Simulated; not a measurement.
Working through a point defect in a supercell of SnO, space group P4/nmm

Program: the program's Python interface.

Run as a notebook:

**Cell 1**
```python
import warnings

import dft
import numpy as np
```

**Cell 2**
```python
config = {
    "ecut": 420,
    "xc": "pbe",
    "filling": "gaussian",
    "smearing_width": 0.05,
}

warnings.simplefilter("ignore", dft.DeckWarning)
```

**Cell 3**
```python
lattice = dft.Lattice.of(
    (3.7986, 0.0, 0.0),
    (0.0, 3.7986, 0.0),
    (0.0, 0.0, 4.8408),
)
sites = [
    ("Sn", (0.5, 0.0, 0.2369)),
    ("Sn", (0.0, 0.5, 0.7631)),
    ("O", (0.0, 0.0, 0.0)),
    ("O", (0.5, 0.5, 0.0)),
]
sno = dft.Crystal(lattice=lattice)
for symbol, position in sites:
    sno = sno.atom(symbol, position)
host = sno.supercell(2, 2, 1)
defective = host.substitution("Pb", at=(0.0, 0.5, 0.7631), replaces="Sn")
```

**Cell 4**
```python
def settled(structure):
    return (
        structure.calculation()
        .basis(config["ecut"])
        .kpoints(2, center="gamma")
        .functional(config["xc"])
        .occupations(config["filling"], width=config["smearing_width"])
        .band_table()
    )
```

**Cell 5**
```python
perfect = settled(host).run(threads=1).report
base = settled(defective).forces()
outcome = base.run(threads=1)
data = outcome.report
```

**Cell 6**
```python
type(outcome).__name__, type(data).__name__
```
Output:
```text
('RunOutcome', 'dict')
```

**Cell 7**
```python
n_host, n_defect = len(perfect["lattice"]["sites"]), len(data["lattice"]["sites"])
print(f"perfect cell: {n_host} atoms, F = {perfect['free_energy_ev']:.4f} eV")
print(f"defect cell:  {n_defect} atoms, F = {data['free_energy_ev']:.4f} eV")
print(f"difference {data['free_energy_ev'] - perfect['free_energy_ev']:.4f} eV (no chemical potentials)")
```
Output:
```text
perfect cell: 16 atoms, F = -52733.3239 eV
defect cell:  16 atoms, F = -58614.8528 eV
difference -5881.5289 eV (no chemical potentials)
```

**Cell 8**
```python
for site in outcome.lattice.sites:
    print(f"{site.symbol:2s}", " ".join(f"{v:8.4f}" for v in site.position_ang))
```
Output:
```text
Sn   1.8993   0.0000   1.1468
Pb   0.0000   1.8993   3.6940
O    0.0000   0.0000   0.0000
O    1.8993   1.8993   0.0000
Sn   1.8993   3.7986   1.1468
Sn   0.0000   5.6979   3.6940
O    0.0000   3.7986   0.0000
O    1.8993   5.6979   0.0000
Sn   5.6979   0.0000   1.1468
Sn   3.7986   1.8993   3.6940
O    3.7986   0.0000   0.0000
O    5.6979   1.8993   0.0000
Sn   5.6979   3.7986   1.1468
Sn   3.7986   5.6979   3.6940
O    3.7986   3.7986   0.0000
O    5.6979   5.6979   0.0000
```

**Cell 9**
```python
pull = np.linalg.norm(data["forces_ev_ang"], axis=1)
for atom in np.argsort(-pull)[:5]:
    print(f"force on {outcome.lattice.sites[atom].symbol}{atom}: {pull[atom]:.3f} eV/A")
```
Output:
```text
force on Pb1: 2.809 eV/A
force on O2: 1.109 eV/A
force on O3: 1.109 eV/A
force on O6: 1.109 eV/A
force on O11: 1.109 eV/A
```

Reading the output:
- Absolute energies stand on the zero of these potentials, so only differences at equal settings mean something. A total without «per atom» is that of the whole cell that was run.
- The gap on the mesh is very small: such values hang on mesh and functional, which can close or open them.
- The atoms stand at ideal sites; relaxing them can change energy and levels by an eV or more.
- The difference holds no chemical potentials.
- The starting cell is as deposited in a crystallographic database; the results hold for this polymorph, which needn't be the stable one.
- The supercell is small, so the defect meets its images and the energies aren't those of an isolated defect; a partly filled defect level may also lower its energy by spin or distortion. For a charged cell the difference holds no correction, alignment or term for the electrons' reservoir.
- Finished in 14 s on 1 thread of AMD EPYC 7B13 (Zen 3), with other jobs on the host, peak memory 0.68 GiB.
